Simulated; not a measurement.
This script for a supercell folding check of Sr2SO, space group P4/mmm with the program through its Python package holds a mistake.

`fold.py`:
```python
"""Band folding check for Sr2SO."""

import dft
from pymatgen.core import Lattice, Structure
from pymatgen.io.ase import AseAtomsAdaptor

pmg_structure = Structure(
    Lattice([[4.043237, 0.0, 0.0], [0.0, 4.043237, 0.0], [0.0, 0.0, 5.718]]),
    ["Sr", "Sr", "S", "O"],
    [
        [0.0, 0.0, 0.0],
        [0.5, 0.5, 0.5],
        [0.0, 0.0, 0.5],
        [0.5, 0.5, 0.0],
    ],
)
system = dft.Crystal.from_ase(AseAtomsAdaptor.get_atoms(pmg_structure))

# the mesh shrinks as the cell grows, so that all cells sample the same points
mesh = (4, 4, 4)
rows = []
for repeats in [(1, 1, 1), (2, 1, 1)]:
    calculation = system.supercell(*repeats).calculation()
    calculation = calculation.functional("PBE")
    calculation = calculation.pseudopotentials("paw")
    calculation = calculation.basis(21 * dft.Ha)
    calculation = calculation.occupations("cold", width=2.0)
    calculation = calculation.scf(max_iterations=55)
    calculation = calculation.kpoints(*(k // n for k, n in zip(mesh, repeats)))
    rep = calculation.run().report
    n = len(rep["lattice"]["sites"])
    rows.append((repeats, n, rep["free_energy_ev"] / n, rep["fermi_energy_ev"], rep["n_kpoints"], rep["n_symmetry_ops"]))
print("       repeats           atoms       F/atom eV  Fermi level eV        k-points  symmetry operations")
for row in rows:
    print(f"{str(row[0]):>14s}  {row[1]:14d}  {row[2]:14.5f}  {row[3]:14.4f}  {row[4]:14d}  {row[5]:19d}")
```

```console
$ python fold.py
       repeats           atoms       F/atom eV  Fermi level eV        k-points  symmetry operations
     (1, 1, 1)               4     -2140.67348          7.1506              18                   16
     (2, 1, 1)               8     -2140.67348          7.1506              18                   16
```

The script ran to its end, but the result can't be trusted. Why?

The fault: the smearing width is far too large. Mended:

```diff
--- before
+++ after
@@ -26,3 +26,3 @@
     calculation = calculation.basis(21 * dft.Ha)
-    calculation = calculation.occupations("cold", width=2.0)
+    calculation = calculation.occupations("Fixed")
     calculation = calculation.scf(max_iterations=55)
```

The mended script runs so:

```console
$ python fold.py
       repeats           atoms       F/atom eV  Fermi level eV        k-points  symmetry operations
     (1, 1, 1)               4     -2141.08460          6.4262              18                   16
     (2, 1, 1)               8     -2141.08460          6.4261              18                   16
```

Reading the output:
- Total energies depend on the potentials; only differences at equal settings carry meaning.
- Under fixed occupations the level called the Fermi level is the highest filled one on the SCF mesh; off the mesh a filled band can lie a little above it.
- The structure comes from a database of computed cells and needn't be a stable or known phase.
- The count of operations in a supercell holds its pure translations too, and an uneven repeat can lower the point group.
- Finished in 8.6 s on 1 thread of Arm Neoverse V2, with other jobs on the host, peak memory 0.61 GiB.

(Lines on the test bed's own set-up are left out of the output.)
